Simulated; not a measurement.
# Mn3Si: one candidate structure

Aim: relax Mn3Si from this start, structure listed in a database for this formula (P4/mmm, No. 123), and see where it ends.

Method: DFT PBE, scalar-relativistic, plane waves, PAW.

## Step 1: The system as given

The structure is tetragonal, space group P4/mmm (No. 123). The conventional cell has a = 2.791 Å, b = 2.791 Å, c = 5.684 Å, α = 90.00°, β = 90.00°, γ = 90.00°. Mn (site symmetry 4mm) has 4 Si at 2.42 Å and 4 Mn at 2.44 Å as nearest neighbours. Mn (site symmetry 4/mmm) is surrounded by 12 Mn at 2.44 to 2.79 Å. Si (site symmetry 4/mmm) has 8 Mn at 2.42 Å as nearest neighbours.

Structure file:

```cif
data_structure
_symmetry_space_group_name_H-M 'P4/mmm'
_symmetry_Int_Tables_number 123
_cell_length_a 2.7912
_cell_length_b 2.7912
_cell_length_c 5.6843
_cell_angle_alpha 90.000
_cell_angle_beta 90.000
_cell_angle_gamma 90.000
_cell_volume 44.29
loop_
_atom_site_label
_atom_site_type_symbol
_atom_site_symmetry_multiplicity
_atom_site_Wyckoff_symbol
_atom_site_fract_x
_atom_site_fract_y
_atom_site_fract_z
_atom_site_occupancy
Mn1 Mn 2 g 0.00000 0.00000 0.74655 1
Mn2 Mn 1 c 0.50000 0.50000 0.00000 1
Si1 Si 1 d 0.50000 0.50000 0.50000 1
```

This is candidate A: structure listed in a database for this formula (P4/mmm, No. 123).

## Step 2: Quick check of gap, pressure and forces (candidate A)

Input file input.yaml:

```yaml
crystal:
  lattice:
    - [2.791201, 0.0, 0.0]
    - [0.0, 2.791201, 0.0]
    - [0.0, 0.0, 5.684334]
  atoms:
    - { symbol: Mn, position: [0.0, 0.0, 0.746551], spin: 4.0 }
    - { symbol: Mn, position: [0.0, 0.0, 0.253449], spin: 4.0 }
    - { symbol: Mn, position: [0.5, 0.5, 0.0], spin: 4.0 }
    - { symbol: Si, position: [0.5, 0.5, 0.5] }
basis:
  ecutwfc: 420
kpoints:
  mp_grid: { grid: [6, 6, 4] }
hamiltonian:
  xc: pbe
scf:
  occupations: { method: gaussian, width: 0.1 }
  lower_state_search: "off"
output:
  forces: true
  stress: true
  eigenvalues: true
  populations: true
magnetization:
  spin_polarized: true
```

The run is started by

```sh
$ dft run input.yaml --threads 1 --pin off --max-ram 2560MiB --backend cpu --events-out ev --progress --plain --runs-dir out
```

Output, cut to the lines that bear on the results:

```text
[...]
SCF converged after 24 iterations
Magnetization: 1.1668 μB (25.0834 up, 23.9166 down)
Absolute magnetization: 2.6789 μB (∫|ρ↑−ρ↓|, with the PAW one-centre terms)
Spin contamination: 0.4988 ħ² per cell (⟨S²⟩ above its minimum at these occupations)
Per-site moments (μB) at R_I (Å): [(-0.3365035318676572, 0.9985178117516146), (-0.3365035318676573, 0.9985178117516146), (1.7851419680849823, 1.0079685138208914), (0.03128186921722828, 0.9985178117516146)]
Free energy (F): -12333.226212 eV
[...]
E sigma→0 (E₀):  -12333.219630 eV
Entropy (-TS):   -0.013164 eV (-3.291 meV/atom)
Fermi energy:    18.451270 eV
[...]
--- Forces (eV/Å), atoms counted from 1 ---
  atom   1  Mn     0.00000000     0.00000000    -0.03493435
  atom   2  Mn     0.00000000     0.00000000     0.03493435
  atom   3  Mn     0.00000000     0.00000000     0.00000000
  atom   4  Si     0.00000000     0.00000000     0.00000000
[...]
--- Stress (GPa, compression-positive) ---
       -2.018339       0.000000       0.000000
        0.000000      -2.018339       0.000000
        0.000000       0.000000      -1.724826
  P = ⅓ Tr σ = -1.9205 GPa (-19.205 kbar)
--- Band table (eV; the first three rows and the last of 60) ---
[...]
--- Löwdin populations: 4 sites ---
  site symbol       q [e]    m [muB]
     0     Mn     14.8307    -0.3823
     1     Mn     14.8307    -0.3823
     2     Mn     14.6305     1.9160
     3     Si      4.1485     0.0312
  spilling = 0.011419 (of n_electrons = 49.000000)
```

Run time: 12 s. Hardware: 1 thread of Arm Neoverse V1, shared host; peak memory 0.36 GiB.

By site:

```
atom  moment in the atom's sphere (μB)  Löwdin electrons
 Mn1                             -0.34             14.83
 Mn2                             -0.34             14.83
 Mn3                              1.79             14.63
 Si4                              0.03              4.15
```

The Löwdin counts miss 0.56 of the 49 electrons, which the atomic orbitals do not span, so they are no charges.

From the probe: pressure -1.9 GPa, largest force 0.03 eV/Å, gap on this mesh none (metal). The gap decides the next run's mesh: 16×16×8 points.

## Step 3: Full relaxation (candidate A)

Input file input.yaml:

```yaml
crystal:
  lattice:
    - [2.791201, 0.0, 0.0]
    - [0.0, 2.791201, 0.0]
    - [0.0, 0.0, 5.684334]
  atoms:
    - { symbol: Mn, position: [0.0, 0.0, 0.746551], spin: -0.37 }
    - { symbol: Mn, position: [0.0, 0.0, 0.253449], spin: -0.37 }
    - { symbol: Mn, position: [0.5, 0.5, 0.0], spin: 1.96 }
    - { symbol: Si, position: [0.5, 0.5, 0.5] }
basis:
  ecutwfc: 420
kpoints:
  mp_grid: { grid: [16, 16, 8] }
hamiltonian:
  xc: pbe
scf:
  occupations: { method: gaussian, width: 0.1 }
output:
  forces: true
  stress: true
  eigenvalues: true
  populations: true
magnetization:
  spin_polarized: true
relax:
  adjacent_minimum: "off"
  f_tol: 0.01
  max_steps: 80
  cell: { stress_tol: 0.05 }
```

The run is started by

```sh
$ dft run input.yaml --threads 1 --pin off --max-ram 2560MiB --backend cpu --events-out ev --progress --plain --runs-dir out
```

Output:

```text
Warning: RAYON_NUM_THREADS=1 ignored (pool sized by the plan → 1); use --threads N
Engine: dft, aarch64-unknown-linux-gnu
Pseudopotentials: kind: paw
Pseudopotential: Mn, paw, valence charge 15, recommended cutoff 420 eV (normal), Mn.paw
Pseudopotential: Si, paw, valence charge 4, recommended cutoff 420 eV (normal), Si.paw
Functional definition: PBE
  parameter kappa = 0.804
  parameter beta = 0.06672455060314922
  exchange = pbe_x(kappa = kappa, mu = beta*pi^2/3)
  correlation = pbe_c(beta = beta)
Crystal: 4 atoms, lattice volume = 44.286 Å³
Basis set: ecut = 420 eV, 879 PW (Γ), exchange–correlation on 40×40×80 points (8 copies of the dense FFT grid, shifted against one another)
Bands: 32, of which v1, the nominal top of the filled ones, is band 25 counted from 1 (24 counted from 0)
Symmetry: 16 space group operations
Space group: P4/mmm (ITA 123), of the structure as read, at distance tolerance 3.5e-5 Å
Magnetic group: BNS 123.339 (UNI 999), of the structure as read, at distance tolerance 3.5e-5 Å
k-points: 225 of 2048
Non-local potential: Mn, projectors of the file, l = 0: 3, l = 1: 2, l = 2: 3, l = 3: 1
Non-local potential: Si, projectors of the file, l = 0: 2, l = 1: 2, l = 2: 2
PAW form: soft (Blöchl's): semilocal exchange-correlation on the pseudo side does not see the compensation charge
PAW one-centre angular grid: Mn, 590 points (default); XC on 64 Gauss nodes
PAW one-centre angular grid: Si, 110 points (default); XC on 64 Gauss nodes
Initial density: superposition of atomic densities (chi_scale 0.1, normalization cell)
Starting moments: Σ|m| = 2.7 μB on 3 of 4 sites
Initial wavefunctions: pseudopotential atomic-orbital guess
Functional: x = pbe(κ = 0.804, μ = 0.2195149727645171), c = pbe(β = 0.06672455060314922)
SCF iter   1: F=—  HF=-12332.742588 eV  |F-HF|=—  |Δ(HF+E_count)|=         —  Δρ=6.68e-2 (↑6.68e-2 ↓6.31e-2)  dr2=4.90e0  dr2_m=1.20e-1  M=1.013 μB ∫|m|=2.359 μB  β_m=0.30  ethr=3.10e-3  ⟨swp⟩=5.0  Hψ=50038  notcnv=0
Mixer restart at iter 1: flushing history
preconditioner: auto → Kerker (q_TF=auto, 2.775 Å⁻¹)  [metal: Δε(μ)=0.002 eV  Ē_g=5.789 eV  σ=0.100 eV  W_gap=0.01  n_scr=16 (ndim 8)  ℏωp=27.9 eV  f_vac=0.000  D(μ)=2.20/eV (n_scr^D=16)]
spin=Collinear: Kerker preconditioning applied to the charge; magnetization (m = ρ↑ − ρ↓) channel mixes plain (no charge-response kernel on spin).
SCF iter   2: F=—  HF=-12330.491032 eV  |F-HF|=—  |Δ(HF+E_count)|=    2.25e0  Δρ=2.68e-2 (↑2.33e-2 ↓2.68e-2)  dr2=6.79e-1  dr2_m=4.26e-2  M=1.014 μB ∫|m|=2.450 μB  β_m=0.36  ethr=3.10e-3  ⟨swp⟩=2.9  Hψ=27445  notcnv=0  defer=613
SCF iter   3: F=—  HF=-12331.688025 eV  |F-HF|=—  |Δ(HF+E_count)|=    1.20e0  Δρ=1.58e-2 (↑1.21e-2 ↓1.58e-2)  dr2=4.21e-1  dr2_m=1.50e-2  M=1.038 μB ∫|m|=2.484 μB  β_m=0.68  ethr=1.38e-3  ⟨swp⟩=2.1  Hψ=20030  notcnv=0  defer=613
SCF iter   4: F=—  HF=-12333.063668 eV  |F-HF|=—  |Δ(HF+E_count)|=    1.38e0  Δρ=1.10e-2 (↑1.10e-2 ↓1.07e-2)  dr2=2.98e-1  dr2_m=2.76e-3  M=1.082 μB ∫|m|=2.491 μB  β_m=0.79  ethr=8.59e-4  ⟨swp⟩=2.1  Hψ=21531  notcnv=0  defer=624
SCF iter   5: F=—  HF=-12333.221610 eV  |F-HF|=—  |Δ(HF+E_count)|=         —  Δρ=1.10e-2 (↑1.10e-2 ↓4.46e-3)  dr2=4.57e-2  dr2_m=1.43e-2  M=1.144 μB ∫|m|=2.608 μB  β_m=0.79  ethr=6.07e-4  ⟨swp⟩=2.8  Hψ=25085  notcnv=0  defer=631
Mixer restart at iter 5: flushing history
SCF iter   6: F=—  HF=-12333.218496 eV  |F-HF|=—  |Δ(HF+E_count)|=   3.11e-3  Δρ=6.87e-3 (↑6.87e-3 ↓6.39e-3)  dr2=6.21e-2  dr2_m=2.10e-4  M=1.131 μB ∫|m|=2.583 μB  β_m=0.62  ethr=9.32e-5  ⟨swp⟩=2.3  Hψ=28944  notcnv=0  defer=629
SCF iter   7: F=—  HF=-12333.212194 eV  |F-HF|=—  |Δ(HF+E_count)|=   6.30e-3  Δρ=2.34e-3 (↑2.33e-3 ↓2.34e-3)  dr2=2.95e-4  dr2_m=2.14e-3  M=1.141 μB ∫|m|=2.638 μB  β_m=0.63  ethr=9.32e-5  ⟨swp⟩=2.2  Hψ=22949  notcnv=0  defer=627
SCF iter   8: F=—  HF=-12333.212080 eV  |F-HF|=—  |Δ(HF+E_count)|=   1.13e-4  Δρ=9.26e-4 (↑8.14e-4 ↓9.26e-4)  dr2=4.31e-5  dr2_m=3.03e-4  M=1.142 μB ∫|m|=2.687 μB  β_m=0.85  ethr=6.01e-7  ⟨swp⟩=2.0  Hψ=22180  notcnv=0  defer=618
SCF iter   9: F=—  HF=-12333.212078 eV  |F-HF|=—  |Δ(HF+E_count)|=   2.52e-6  Δρ=4.03e-4 (↑4.03e-4 ↓1.91e-4)  dr2=3.15e-5  dr2_m=3.04e-5  M=1.142 μB ∫|m|=2.717 μB  β_m=0.82  ethr=8.79e-8  ⟨swp⟩=2.1  Hψ=24327  notcnv=0  defer=618
SCF iter  10: F=—  HF=-12333.212077 eV  |F-HF|=—  |Δ(HF+E_count)|=   7.63e-7  Δρ=1.85e-4 (↑1.85e-4 ↓1.72e-4)  dr2=3.77e-5  dr2_m=1.81e-6  M=1.142 μB ∫|m|=2.719 μB  β_m=0.80  ethr=6.42e-8  ⟨swp⟩=2.0  Hψ=24908  notcnv=0  defer=618
SCF iter  11: F=—  HF=-12333.212073 eV  |F-HF|=—  |Δ(HF+E_count)|=   4.23e-6  Δρ=4.70e-5 (↑4.70e-5 ↓3.77e-5)  dr2=2.99e-6  dr2_m=1.11e-7  M=1.142 μB ∫|m|=2.719 μB  β_m=0.90  ethr=6.42e-8  ⟨swp⟩=2.0  Hψ=18649  notcnv=0  defer=618
SCF iter  12: F=—  HF=-12333.212073 eV  |F-HF|=—  |Δ(HF+E_count)|=   2.98e-7  Δρ=9.86e-6 (↑6.24e-6 ↓9.86e-6)  dr2=5.25e-8  dr2_m=1.21e-8  M=1.142 μB ∫|m|=2.719 μB  β_m=0.95  ethr=6.10e-9  ⟨swp⟩=2.0  Hψ=19597  notcnv=0  defer=618
SCF iter  13: F=—  HF=-12333.212073 eV  |F-HF|=—  |Δ(HF+E_count)|=   1.11e-8  Δρ=5.09e-6 (↑3.05e-6 ↓5.09e-6)  dr2=7.17e-9  dr2_m=5.33e-9  M=1.142 μB ∫|m|=2.719 μB  β_m=0.97  ethr=1.07e-10  ⟨swp⟩=2.2  Hψ=19938  notcnv=0  defer=618
SCF iter  14: F=-12333.212072 eV  HF=-12333.212073 eV  |F-HF|=5.24e-8  |Δ(HF+E_count)|=   3.43e-9  Δρ=5.15e-6 (↑5.15e-6 ↓4.82e-6)  dr2=5.52e-8  dr2_m=5.47e-11  M=1.142 μB ∫|m|=2.719 μB  ethr=1.46e-11  ⟨swp⟩=6.8  Hψ=51407  notcnv=0
SCF 1 converged in 14 iterations: F = -12333.212072 eV  dr2 = 5.52e-8
relax step   1: F+E_penalty+E_count = -12333.21207249 eV  Δ(F+E_penalty+E_count) = +0.000e0 eV  max|allowed force component| = 1.559e-2 eV/Å  Δτ_max = 0.0000 Å  P = -1.676 GPa  Ω = 44.286 Å³  (14 SCF iters, dr2 threshold 1.00e-7 eV, accepted)
[... 17 lines left out ...]
relax step   2: F+E_penalty+E_count = -12333.21382900 eV  Δ(F+E_penalty+E_count) = -1.757e-3 eV  max|allowed force component| = 4.861e-3 eV/Å  Δτ_max = 0.0003 Å  P = -0.757 GPa  Ω = 44.083 Å³  energy of the carried Pulay correction = +6.448e-5 eV  (10 SCF iters, dr2 threshold 4.00e-7 eV, accepted)
[... 15 lines left out ...]
relax step   3: F+E_penalty+E_count = -12333.21430996 eV  Δ(F+E_penalty+E_count) = -4.810e-4 eV  max|allowed force component| = 1.132e-3 eV/Å  Δτ_max = 0.0011 Å  P = +0.015 GPa  Ω = 43.910 Å³  energy of the carried Pulay correction = +1.195e-4 eV  (10 SCF iters, dr2 threshold 4.00e-7 eV, accepted)
[... 13 lines left out ...]
relax step   4: F+E_penalty+E_count = -12333.21419274 eV  Δ(F+E_penalty+E_count) = +1.172e-4 eV  max|allowed force component| = 8.465e-4 eV/Å  Δτ_max = 0.0000 Å  P = +0.014 GPa  Ω = 43.910 Å³  stress off target by 2.23e-2 GPa  SCF on the basis re-selected at this cell (its energy is not comparable with the rows above)  (9 SCF iters)
basis re-selected at this cell: Δ(F+E_penalty+E_count) = +1.172e-4 eV, ΔP = -0.000 GPa vs the last step (what re-selecting the basis moved, of the pressure what is left beyond the Pulay correction that the steps carried, after the strain that the cell walked since its last selection, with what the two solves' SCF thresholds leave and, on support functions, any second-order correction that the steps lacked; it is no measure of the basis error at this ecutwfc). This SCF's stress stands 2.23e-2 GPa from its target on what of the cell is left free (relax.cell.stress_tol is 5.00e-2 GPa) and its largest allowed force component is 8.46e-4 eV/Å (relax.f_tol is 1.00e-2 eV/Å): within both
SCF converged after 9 iterations
Magnetization: 1.1300 μB (25.0650 up, 23.9350 down)
Absolute magnetization: 2.5959 μB (∫|ρ↑−ρ↓|, with the PAW one-centre terms)
Spin contamination: 0.4724 ħ² per cell (⟨S²⟩ above its minimum at these occupations)
Per-site moments (μB) at R_I (Å): [(-0.3258100509305037, 0.9958699999293862), (-0.32581005093050375, 0.995869999929386), (1.7371763138381568, 1.0049882035923052), (0.028369537774316292, 0.995869999929386)]
Free energy (F): -12333.214193 eV
Harris-Foulkes:  -12333.214193 eV  (|F-HF|=1.46e-11)
Internal energy: -12333.201759 eV  (E = F + TS)
E sigma→0 (E₀):  -12333.207976 eV
Entropy (-TS):   -0.012434 eV (-3.109 meV/atom)
Fermi energy:    18.610642 eV
--- Per-component energies (eV) ---
  E_band       = -503.398126
  E_kinetic    = 973.451480
  E_local      = -5811.416877  (includes V_loc(G=0)·N_el)
  E_nonlocal   = 738.088874
  E_hartree    = 2489.818113
  E_xc         = -404.724687
  E_vxc        = -494.882356  (∫ρ·V_xc dr)
  E_paw        = -4406.112929  (= ΣΔE_a)
  E_vpaw       = -888.275797  (= ΣTr[D̂ρ^β])
  E_aug_tail   = -0.000020  (compensation charges beyond the density's cutoff)
  E_ewald      = -5912.305713
  E_smearing   = -0.012434  (= −TS)
  E_closure    = 0.000000  (closes the sum)
  Σ components = -12333.214193   (vs F -12333.214193, Δ=0.00e0)
--- Forces (eV/Å), atoms counted from 1 ---
  atom   1  Mn     0.00000000     0.00000000    -0.00084645
  atom   2  Mn     0.00000000     0.00000000     0.00084645
  atom   3  Mn     0.00000000     0.00000000     0.00000000
  atom   4  Si     0.00000000     0.00000000     0.00000000
  max |Σ_I F_I| component: 1.29e-29 eV/Å
--- Stress (GPa, compression-positive) ---
        0.022325       0.000000       0.000000
        0.000000       0.022325       0.000000
        0.000000       0.000000      -0.001455
  P = ⅓ Tr σ = 0.0144 GPa (0.144 kbar)
--- Band table (eV; the first three rows and the last of 450) ---
  k-point 0 ↑: bands = ["-61.7966", "-60.2332", "-60.2281", "-30.5948", "-30.4635", "-30.4635", "-29.0705", "-28.9547", "-28.9547", "-28.9455", "-28.9455", "-28.9311", "6.3858", "12.1311", "12.7499", "14.2550", "14.5515", "16.5602", "16.9146", "16.9146", "17.3296", "17.4084", "17.5685", "17.5685", "18.6210", "19.1849", "19.4898", "19.4898", "19.6509", "20.0683", "24.3823", "24.3823"]
[... 3 lines left out ...]
--- Relaxed structure (3 steps of the walk, 3 accepted, 1 SCFs on fresh bases) ---
  F+E_penalty+E_count = -12333.21419274 eV   max|allowed force component| = 8.465e-4 eV/Å   (the final SCF, on the basis selected at the relaxed cell)
  cell:  # Å, volume = 43.9102 Å³
    - [2.780201911442807, 1.139564531712205e-34, 0.0]
    - [1.139564531712205e-34, 2.780201911442807, 0.0]
    - [0.0, 0.0, 5.680845888422726]
  atoms:
    - { symbol: Mn, position: [-2.52685711453017e-38, -4.2114285242169497e-38, 0.7466776018275261] }
    - { symbol: Mn, position: [-2.52685711453017e-38, 1.263428557265085e-37, 0.2533223981724739] }
    - { symbol: Mn, position: [0.5, 0.5, -9.536756394728954e-21] }
    - { symbol: Si, position: [0.5, 0.5, 0.49999999999999994] }
--- Löwdin populations: 4 sites ---
  site symbol       q [e]    m [muB]
     0     Mn     14.8305    -0.3700
     1     Mn     14.8305    -0.3700
     2     Mn     14.6371     1.8643
     3     Si      4.1425     0.0256
  spilling = 0.011415 (of n_electrons = 49.000000)
```

Wall time 3.3 min (1 thread of Arm Neoverse V1, shared host); peak memory 0.72 GiB.

Step by step:

```csv
step,E - E(step 1) (eV/cell),largest force component (eV/Å),pressure (GPa),volume (Å³)
1,0.0000,0.0156,-1.68,44.29
2,-0.0018,0.0049,-0.76,44.08
3,-0.0022,0.0011,0.01,43.91
4,-0.0021,0.0008,0.01,43.91
```

Step 1 is the start. Step 4 repeats the geometry before it on a plane-wave basis chosen anew for that cell, so its energy need not be comparable with the rows above.

|  | before | after | change |
| --- | --- | --- | --- |
| a (Å) | 2.791 | 2.780 | -0.4 % |
| b (Å) | 2.791 | 2.780 | -0.4 % |
| c (Å) | 5.684 | 5.681 | -0.1 % |
| volume (Å³/atom) | 11.07 | 10.98 | -0.8 % |
| shortest distance (Å) | 2.421 | 2.414 | -0.3 % |
| space group (0.01 Å) | P4/mmm | P4/mmm | same |

The run keeps the 16 symmetry operations of the start, so it could not have lowered the symmetry.

Per atom:

```
atom  moment in the atom's sphere (μB)  Löwdin electrons
 Mn1                             -0.33             14.83
 Mn2                             -0.33             14.83
 Mn3                              1.74             14.64
 Si4                              0.03              4.14
```

The Löwdin counts miss 0.56 of the 49 electrons, which the atomic orbitals do not span, so they are no charges.

## Step 4: Variant: accuracy high, ecutwfc left out

Input file input.yaml:

```yaml
crystal:
  lattice:
    - [2.7802019114, 0.0, 0.0]
    - [0.0, 2.7802019114, 0.0]
    - [0.0, 0.0, 5.6808458884]
  atoms:
    - { symbol: Mn, position: [0.0, 0.0, 0.7466776018], spin: -0.37 }
    - { symbol: Mn, position: [0.0, 0.0, 0.2533223982], spin: -0.37 }
    - { symbol: Mn, position: [0.5, 0.5, 0.0], spin: 1.96 }
    - { symbol: Si, position: [0.5, 0.5, 0.5] }
kpoints:
  mp_grid: { grid: [16, 16, 8] }
hamiltonian:
  xc: pbe
scf:
  occupations: { method: gaussian, width: 0.1 }
output:
  forces: true
  eigenvalues: true
  stress: true
magnetization:
  spin_polarized: true
accuracy: high
```

The run is started by

```sh
$ dft run input.yaml --threads 1 --pin off --max-ram 2560MiB --backend cpu --events-out ev --progress --plain --runs-dir out
```

Output, cut to the lines that bear on the results:

```text
Warning: RAYON_NUM_THREADS=1 ignored (pool sized by the plan → 1); use --threads N
[...]
[... 4 set-up lines as earlier in the session ...]
[...]
Crystal: 4 atoms, lattice volume = 43.910 Å³
Basis set: ecut = 420 eV, 863 PW (Γ), exchange–correlation on 48×48×90 points (8 copies of the dense FFT grid, shifted against one another)
Bands: 32, of which v1, the nominal top of the filled ones, is band 25 counted from 1 (24 counted from 0)
[... 2 set-up lines as earlier in the session ...]
Magnetic group: BNS 123.339 (UNI 999), of the structure as read, at distance tolerance 3.5e-5 Å
k-points: 225 of 2048
[...]
Starting moments: Σ|m| = 2.7 μB on 3 of 4 sites
[...]
Absolute magnetization: 2.5960 μB (∫|ρ↑−ρ↓|, with the PAW one-centre terms)
Spin contamination: 0.4724 ħ² per cell (⟨S²⟩ above its minimum at these occupations)
Per-site moments (μB) at R_I (Å): [(-0.3258101303884918, 0.9958699998804355), (-0.32581013038849194, 0.9958699998804355), (1.7371765352859747, 1.0049882036189282), (0.028369516921682717, 0.9958699998804355)]
Free energy (F): -12333.214193 eV
[...]
E sigma→0 (E₀):  -12333.207976 eV
Entropy (-TS):   -0.012434 eV (-3.109 meV/atom)
Fermi energy:    18.610641 eV
[...]
--- Forces (eV/Å), atoms counted from 1 ---
  atom   1  Mn     0.00000000     0.00000000    -0.00084205
  atom   2  Mn     0.00000000     0.00000000     0.00084205
  atom   3  Mn     0.00000000    -0.00000000     0.00000000
  atom   4  Si    -0.00000000     0.00000000     0.00000000
[...]
--- Stress (GPa, compression-positive) ---
        0.022336       0.000000       0.000000
        0.000000       0.022336       0.000000
        0.000000       0.000000      -0.001442
  P = ⅓ Tr σ = 0.0144 GPa (0.144 kbar)
--- Band table (eV; the first three rows and the last of 450) ---
[...]
```

It took 83 s on 1 thread of Arm Neoverse V1, shared host; peak memory 0.75 GiB.

```
    run     ending  energy change  pressure (GPa)  gap (eV)  abs. moment (μB)  force (eV/Å)  cycles     time
 step 3  converged              0             0.0      0.00              2.60          0.00       -  3.3 min
variant  converged   0.0 meV/atom             0.0      0.00              2.60          0.00      21     83 s
```

The changed input (accuracy level) leaves the energy the same to the digits printed.

## Step 5: What came out

Formation energies count from the elements, computed with the same settings in runs not shown here.

Rows marked E are candidates relaxed earlier by the same steps.

| candidate | start | space group at the end | atoms | volume (Å³/atom) | energy above the lowest (meV/atom) | gap on the mesh (eV) | formation energy (eV/atom) | largest moment (μB) |
| --- | --- | --- | --- | --- | --- | --- | --- | --- |
| E1 | structure reported for this formula (Fm-3m, No. 225) | Fm-3m | 4 | 11.23 | 0.0 | 0.00 | -0.306 | 2.43 |
| A | structure listed in a database for this formula (P4/mmm, No. 123) | P4/mmm | 4 | 10.98 | 101.0 | 0.00 | -0.205 | 1.74 |

In words: E1 (Fm-3m) is lowest, 101 meV/atom under A. The ranking holds among these candidates alone. With -0.31 eV/atom the lowest lies under the elements, which doesn't yet make it stable against other compounds of them.
